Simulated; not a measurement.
# GaP: lattice vibrations and screening, part 4 of 4

This session takes GaP and sets out to find the equilibrium cell, relax to small forces and stress and compute the phonons at Γ and, if it has a gap, its response to an electric field.

DFT PBE, scalar-relativistic, plane waves, PAW. The steps go on from the part before.

### 5 Phonons at the zone centre

The input, input.yaml:

```yaml
crystal:
  lattice:
    - [3.8881908605, 0.0, 0.0]
    - [-1.9440954302, 3.36727206, 0.0]
    - [0.0, 0.0, 6.3987444675]
  atoms:
    - { symbol: Ga, position: [0.6666666667, 0.3333333333, 0.4999162266] }
    - { symbol: Ga, position: [0.3333333333, 0.6666666667, -8.37734e-05] }
    - { symbol: P, position: [0.6666666667, 0.3333333333, 0.8740837734] }
    - { symbol: P, position: [0.3333333333, 0.6666666667, 0.3740837734] }
basis:
  ecutwfc: 240.0
kpoints:
  mp_grid: { grid: [9, 9, 4] }
hamiltonian:
  xc: pbe
scf:
  occupations: { method: fixed }
output:
  eigenvalues: true
phonons:
  method: dfpt
  dielectric: true
  rigid_motions: translations
  eigenvectors: true
```

Command:

```sh
$ dft run input.yaml --threads 1 --pin off --max-ram 2560MiB --backend cpu --events-out ev --progress --plain --runs-dir out
```

What it wrote:

```text
Warning: basis.ecutwfc = 240 eV is below the records' recommended 420 eV, and the density's cutoff is lower with it unless basis.ecutrho_ratio is high enough to keep the records' density cutoff: compare with a run at a higher cutoff
Warning: RAYON_NUM_THREADS=1 ignored (pool sized by the plan → 1); use --threads N
Engine: dft, x86_64-unknown-linux-gnu
Pseudopotentials: kind: paw
Pseudopotential: Ga, paw, valence charge 13, recommended cutoff 420 eV (normal), Ga.paw
Pseudopotential: P, paw, valence charge 5, recommended cutoff 420 eV (normal), P.paw
Functional definition: PBE
  parameter kappa = 0.804
  parameter beta = 0.06672455060314922
  exchange = pbe_x(kappa = kappa, mu = beta*pi^2/3)
  correlation = pbe_c(beta = beta)
Crystal: 4 atoms, lattice volume = 83.776 Å³
Basis set: ecut = 240 eV, 701 PW (Γ), exchange–correlation on 40×40×72 points (8 copies of the dense FFT grid, shifted against one another)
Bands: 22, of which v1, the nominal top of the filled ones, is band 18 counted from 1 (17 counted from 0)
Symmetry: 12 space group operations
k-points: 95 of 324 (irreducible under 2 space group operations, time reversal used)
Non-local potential: Ga, projectors of the file, l = 0: 2, l = 1: 2, l = 2: 3, l = 3: 1
Non-local potential: P, projectors of the file, l = 0: 2, l = 1: 2, l = 2: 2
PAW form: soft (Blöchl's): semilocal exchange-correlation on the pseudo side does not see the compensation charge
PAW one-centre angular grid: Ga, 590 points (default); XC on 64 Gauss nodes
PAW one-centre angular grid: P, 110 points (default); XC on 64 Gauss nodes
Initial density: superposition of atomic densities (neutral atoms: chi_scale 0, normalization atom), corrected by the library's trained network
Initial wavefunctions: pseudopotential atomic-orbital guess
Functional: x = pbe(κ = 0.804, μ = 0.2195149727645171), c = pbe(β = 0.06672455060314922)
SCF iter   1: F=—  HF=-9075.459506 eV  |F-HF|=—  |Δ(HF+E_count)|=         —  Δρ=1.18e-2  dr2=4.76e-2  ethr=1.77e-3  ⟨swp⟩=5.4  Hψ=8238  notcnv=0  defer=154
preconditioner: auto → Resta (q_TF=auto, 2.370 Å⁻¹)  ε∞=4.1  [insulator: Δε(μ)=1.249 eV  Ē_g=13.761 eV  n_scr=22 (ndim 8)  ℏωp=24.3 eV  f_vac=0.036  ε∞_Penn≈4.1]
SCF iter   2: F=—  HF=-9074.880299 eV  |F-HF|=—  |Δ(HF+E_count)|=   5.79e-1  Δρ=1.31e-2  dr2=9.72e-2  ethr=1.32e-4  ⟨swp⟩=4.0  Hψ=6409  notcnv=0  defer=185
SCF iter   3: F=—  HF=-9074.873008 eV  |F-HF|=—  |Δ(HF+E_count)|=   7.29e-3  Δρ=6.63e-3  dr2=2.13e-2  ethr=1.32e-4  ⟨swp⟩=2.0  Hψ=2852  notcnv=0  defer=188
SCF iter   4: F=—  HF=-9074.863712 eV  |F-HF|=—  |Δ(HF+E_count)|=   9.30e-3  Δρ=4.76e-4  dr2=1.21e-4  ethr=5.91e-5  ⟨swp⟩=2.5  Hψ=2916  notcnv=0  defer=188
SCF iter   5: F=—  HF=-9074.863908 eV  |F-HF|=—  |Δ(HF+E_count)|=   1.96e-4  Δρ=1.82e-4  dr2=1.10e-5  ethr=3.37e-7  ⟨swp⟩=2.0  Hψ=3986  notcnv=0  defer=188
SCF iter   6: F=—  HF=-9074.863928 eV  |F-HF|=—  |Δ(HF+E_count)|=   1.93e-5  Δρ=1.89e-5  dr2=3.08e-7  ethr=3.06e-8  ⟨swp⟩=2.0  Hψ=3604  notcnv=0  defer=174
SCF iter   7: F=—  HF=-9074.863925 eV  |F-HF|=—  |Δ(HF+E_count)|=   3.07e-6  Δρ=4.51e-6  dr2=2.53e-8  ethr=8.55e-10  ⟨swp⟩=2.0  Hψ=2780  notcnv=0  defer=174
SCF iter   8: F=—  HF=-9074.863925 eV  |F-HF|=—  |Δ(HF+E_count)|=   4.09e-8  Δρ=7.50e-7  dr2=5.24e-10  ethr=7.02e-11  ⟨swp⟩=2.0  Hψ=2848  notcnv=0  defer=174
SCF iter   9: F=-9074.863925 eV  HF=-9074.863925 eV  |F-HF|=2.18e-11  |Δ(HF+E_count)|=   1.05e-9  Δρ=1.20e-7  dr2=1.16e-11  ethr=1.00e-12  ⟨swp⟩=10.7  Hψ=13046  notcnv=0
SCF 1 converged in 9 iterations: F = -9074.863925 eV  dr2 = 1.16e-11
NSCF: frozen V_eff on 4 k-points
DFPT response loops at Γ: preconditioner auto → Resta (q_TF=auto, 2.370 Å⁻¹)  ε∞=6.9 (no band partly filled); β = 1.00, the filter's whole step (`scf.mixing.beta` (0.50) is not read by the response loops at its default; to damp them type it under 1.00, their step now; it binds the ground state too); Broyden in place of MSR1
── the response to a field inside a basis, on 12×12×6 k-points: an SCF that follows is theirs, and a resumed run solves both again ──
Bands: 19, of which v1, the nominal top of the filled ones, is band 18 counted from 1 (17 counted from 0)
k-points: 126 of 864 (irreducible under 4 space group operations, time reversal used)
Initial density: handed on by an earlier stage of this run
Initial wavefunctions: pseudopotential atomic-orbital guess (no wavefunctions were taken with the density)
Eigensolver: Dense (126 Hₖ)
SCF iter   1: F=—  HF=-9078.757889 eV  |F-HF|=—  |Δ(HF+E_count)|=         —  Δρ=1.38e-2  dr2=6.56e-2  ethr=1.00e-1
preconditioner: auto → Resta (q_TF=auto, 2.370 Å⁻¹)  ε∞=4.3  [insulator: Δε(μ)=1.530 eV  Ē_g=13.483 eV  n_scr=22 (ndim 8)  ℏωp=24.3 eV  f_vac=0.035  ε∞_Penn≈4.3]
SCF iter   2: F=—  HF=-9078.230583 eV  |F-HF|=—  |Δ(HF+E_count)|=   5.27e-1  Δρ=1.29e-2  dr2=9.34e-2  ethr=1.82e-4
SCF iter   3: F=—  HF=-9078.218341 eV  |F-HF|=—  |Δ(HF+E_count)|=   1.22e-2  Δρ=5.25e-3  dr2=1.48e-2  ethr=1.82e-4
SCF iter   4: F=—  HF=-9078.213211 eV  |F-HF|=—  |Δ(HF+E_count)|=   5.13e-3  Δρ=1.81e-3  dr2=2.53e-3  ethr=4.10e-5
SCF iter   5: F=—  HF=-9078.212329 eV  |F-HF|=—  |Δ(HF+E_count)|=   8.82e-4  Δρ=3.81e-4  dr2=1.20e-4  ethr=7.04e-6
SCF iter   6: F=—  HF=-9078.212281 eV  |F-HF|=—  |Δ(HF+E_count)|=   4.88e-5  Δρ=4.13e-5  dr2=1.80e-6  ethr=3.33e-7
SCF iter   7: F=-9078.212280 eV  HF=-9078.212280 eV  |F-HF|=5.45e-8  |Δ(HF+E_count)|=   2.19e-7  Δρ=6.45e-6  dr2=5.10e-8  ethr=5.00e-9
SCF 1 converged in 7 iterations: F = -9078.212280 eV  dr2 = 5.10e-8
DFPT response loops at Γ: preconditioner auto → Resta (q_TF=auto, 2.370 Å⁻¹)  ε∞=6.3 (no band partly filled); β = 1.00, the filter's whole step (`scf.mixing.beta` (0.50) is not read by the response loops at its default; to damp them type it under 1.00, their step now; it binds the ground state too); Broyden in place of MSR1
WARN: field response: ε∞ stands inside a basis, on 12×12×6 points; the force constants stand on the 9×9×4 k-mesh, whose period is 8.60 times the interband length at k = (0.0000, 0.0000, 0.0000), direct gap 1.269 eV, under 14: take them and everything formed from them as unconverged, and compare with a denser kpoints.mp_grid
SCF converged after 9 iterations
Free energy (F): -9074.863925 eV
Harris-Foulkes:  -9074.863925 eV  (|F-HF|=2.18e-11)
Internal energy: -9074.863925 eV  (E = F + TS)
E sigma→0 (E₀):  -9074.863925 eV
Fermi energy:    6.718246 eV
--- Per-component energies (eV) ---
  E_band       = -157.410879
  E_kinetic    = 372.548329
  E_local      = -4468.074673  (includes V_loc(G=0)·N_el)
  E_nonlocal   = 960.520428
  E_hartree    = 2070.606910
  E_xc         = -259.810651
  E_vxc        = -235.724157  (∫ρ·V_xc dr)
  E_paw        = -5157.574149  (= ΣΔE_a)
  E_vpaw       = -927.818756  (= ΣTr[D̂ρ^β])
  E_aug_tail   = -0.075701  (compensation charges beyond the density's cutoff)
  E_ewald      = -2593.004416
  E_smearing   = -0.000000  (= −TS)
  E_closure    = -0.000000  (closes the sum)
  Σ components = -9074.863925   (vs F -9074.863925, Δ=0.00e0)
--- Band table (eV; the first three rows and the last of 95) ---
  k-point 0: bands = ["-9.2325", "-9.2104", "-9.2104", "-9.2036", "-9.2036", "-9.1992", "-9.1431", "-9.1431", "-9.1355", "-9.1355", "-5.5727", "-3.6702", "0.1702", "5.5290", "5.5290", "6.5564", "6.7182", "6.7182", "7.9877", "8.3562", "10.4187", "10.4187"]
  k-point 1: bands = ["-9.2827", "-9.2107", "-9.2107", "-9.1960", "-9.1960", "-9.1751", "-9.1391", "-9.1391", "-9.1156", "-9.1156", "-5.3831", "-4.1171", "0.9838", "4.9576", "5.6698", "5.6698", "6.5014", "6.5014", "8.1928", "9.2564", "10.6277", "10.6277"]
  k-point 2: bands = ["-9.1961", "-9.1961", "-9.1932", "-9.1932", "-9.1932", "-9.1932", "-9.1093", "-9.1093", "-9.1093", "-9.1093", "-4.8494", "-4.8494", "2.8041", "2.8041", "6.0487", "6.0487", "6.0487", "6.0487", "8.7733", "8.7733", "11.1751", "11.1751"]
  k-point 94: bands = ["-9.2631", "-9.2631", "-9.2234", "-9.2234", "-9.2059", "-9.2059", "-9.1613", "-9.1613", "-9.1366", "-9.1366", "-3.5589", "-3.5589", "0.8883", "0.8883", "3.8140", "3.8140", "4.7287", "4.7287", "9.5048", "9.5048", "11.4783", "11.4783"]
--- Phonons (Γ-DFPT): 4 representative perturbations + reference, on 95 of 324 k-points (Σ response iterations 22) ---
  k mesh reduced under 2 symmetry operations, with k and −k counted as one. Each operation leaves every solved perturbation unchanged. A smaller set is not considered because the run solves the response to a homogeneous field
  ASR residual: 7.070e-5 → 0.000e0 eV/Å²; symmetrization residual: 3.026e-5 eV/Å²
  ASR residual per site (eV/Å²): 1.02e-5 1.02e-5 7.07e-5 7.07e-5
  Γ frequencies (cm⁻¹): 0.00 0.00 0.00 59.66 59.66 206.83 337.88 337.88 345.35 348.87 348.87 356.97
  ε∞ (high-frequency dielectric tensor):
       10.162453     0.000000     0.000000
        0.000000    10.162453    -0.000000
        0.000000    -0.000000    10.536596
  ε⁰ (static dielectric tensor: ions relaxed, cell fixed):
       12.187588     0.000000     0.000000
        0.000000    12.187588    -0.000000
        0.000000    -0.000000    12.967202
  ε⁰ − ε∞ (ionic part):
        2.025135     0.000000     0.000000
        0.000000     2.025135    -0.000000
        0.000000    -0.000000     2.430606
  softest optical mode at Γ: 59.66 cm⁻¹; the repairs (sum rule, projections) moved no ω² at Γ by more than (1.95 cm⁻¹)²
  Born effective charges Z* (e; rows j = field, columns β = displacement):
    site 0:
         2.12131    0.00000    0.00000
         0.00000    2.12131   -0.00000
         0.00000   -0.00000    2.30056
    site 1:
         2.12131    0.00000    0.00000
         0.00000    2.12131   -0.00000
         0.00000    0.00000    2.30056
    site 2:
        -2.12131   -0.00000   -0.00000
        -0.00000   -2.12131    0.00000
        -0.00000    0.00000   -2.30056
    site 3:
        -2.12131   -0.00000   -0.00000
        -0.00000   -2.12131   -0.00000
        -0.00000   -0.00000   -2.30056
  Z* charge neutrality: 3.449e-2 e pre-enforcement
  solved inside a basis spanned on kpoints, on 12×12×6 k-points, its susceptibility summed on 18×18×10: ε∞ is read to err by 8.7e-2, Z* by 3.5e-2 e (field_mesh: kpoints solves on kpoints); Z* is corrected for what the basis lacks
  optical modes at Γ without the LO–TO term, one row a degenerate level:
      ω (cm⁻¹)  modes    IR ((D/Å)²/amu)
         59.66      2             0.0000
        206.83      1             0.0000
        337.88      2             0.0000
        345.35      1            11.3869
        348.87      2            19.3631
        356.97      1             0.0000
  optical modes at Γ + LO–TO along q̂ = [1.0000, 0.0000, 0.0000]:
      ω (cm⁻¹)  modes    IR ((D/Å)²/amu)
         59.66      2             0.0000
        206.83      1             0.0000
        337.88      2             0.0000
        345.35      1            11.3869
        348.87      1             9.6816
        356.97      1             0.0000
        382.05      1             9.6816
  optical modes at Γ + LO–TO along q̂ = [0.0000, 1.0000, 0.0000]:
      ω (cm⁻¹)  modes    IR ((D/Å)²/amu)
         59.66      2             0.0000
        206.83      1             0.0000
        337.88      2             0.0000
        345.35      1            11.3869
        348.87      1             9.6816
        356.97      1             0.0000
        382.05      1             9.6816
  optical modes at Γ + LO–TO along q̂ = [0.0000, 0.0000, 1.0000]:
      ω (cm⁻¹)  modes    IR ((D/Å)²/amu)
         59.66      2             0.0000
        206.83      1             0.0000
        337.88      2             0.0000
        348.87      2            19.3631
        356.97      1             0.0000
        383.12      1            11.3869
```

Wall time 3.2 min (1 thread of Intel Xeon 6975P-C (Granite Rapids), shared host); peak memory 1.3 GiB.

The optical modes at Γ, the three translations left out and without the macroscopic field of LO modes (i: imaginary):

| cm⁻¹ | meV | modes | IR intensity ((D/Å)²/amu) |
| --- | --- | --- | --- |
| 60 | 7.4 | 2 | 0.00 |
| 207 | 25.6 | 1 | 0.00 |
| 338 | 41.9 | 2 | 0.00 |
| 345 | 42.8 | 1 | 11.39 |
| 349 | 43.3 | 2 | 19.36 |
| 357 | 44.3 | 1 | 0.00 |

Displacements in the lowest optical mode (60 cm⁻¹), eigenvector over the root of the mass, scaled so that the longest move is 1. It is one member of a degenerate level, so its direction within the level is arbitrary.

| atom | x | y | z |
| --- | --- | --- | --- |
| Ga1 | -0.14 | 0.99 | 0.00 |
| Ga2 | 0.14 | -0.99 | 0.00 |
| P3 | 0.12 | -0.86 | 0.00 |
| P4 | -0.12 | 0.86 | 0.00 |

Displacements in the highest mode (357 cm⁻¹), eigenvector over the root of the mass, scaled so that the longest move is 1.

| atom | x | y | z |
| --- | --- | --- | --- |
| Ga1 | 0.00 | 0.00 | 0.08 |
| Ga2 | 0.00 | 0.00 | -0.08 |
| P3 | 0.00 | 0.00 | -1.00 |
| P4 | 0.00 | 0.00 | 1.00 |

Diagonal Born charges in e, distinct sites:

| atom | Z*xx | Z*yy | Z*zz | mean |
| --- | --- | --- | --- | --- |
| Ga1 | 2.12 | 2.12 | 2.30 | 2.18 |
| P3 | -2.12 | -2.12 | -2.30 | -2.18 |

Each polar mode adds Δε = (4.92064×10⁷/V)·S/ν² along z (S its oscillator strength in e²/amu, ν in cm⁻¹, V = 83.78 Å³):

| ν (cm⁻¹) | S_zz | Δε |
| --- | --- | --- |
| 345.4 | 0.4936 | 2.43 |

The sum is 2.43; with ε∞,zz = 10.54 that makes 12.97, and the run's static tensor has 12.97.

For a wave vector along z the longitudinal modes lie at 383 cm⁻¹. The Lyddane–Sachs–Teller product Π(ν_LO/ν_TO)² = 1.23 matches ε0/ε∞ = 1.23.

### 6 What came out

The summary covers parts 1 to 4. Changes of volume or cell count from the first structure of part 1.

| quantity | value |
| --- | --- |
| relaxed cell | a = 3.888 Å, b = 3.888 Å, c = 6.399 Å, α = 90.00°, β = 90.00°, γ = 120.00° |
| space group (0.01 Å) | P6_3mc (No. 186) |
| volume | 20.94 Å³/atom |
| optical modes at Γ (without the LO field) | 60 to 357 cm⁻¹ |
| ε∞, principal values | 10.16, 10.16, 10.54 |
| ε0 with the ions free | 12.2, 12.2, 13.0 |
| mean Born charges | Ga +2.18, P -2.18 e |
| LO modes for q along z | 383 cm⁻¹ |

What this shows: The relaxed volume is 3.5 % larger than at the start. No zone-centre mode is imaginary. That tests stability at Γ alone. The ions give 17 % of the static dielectric constant. By the run's own warning the mesh is too coarse for the force constants and what follows from them. In some runs cutoff or mesh lie under the advised values, so their numbers carry a basis error.
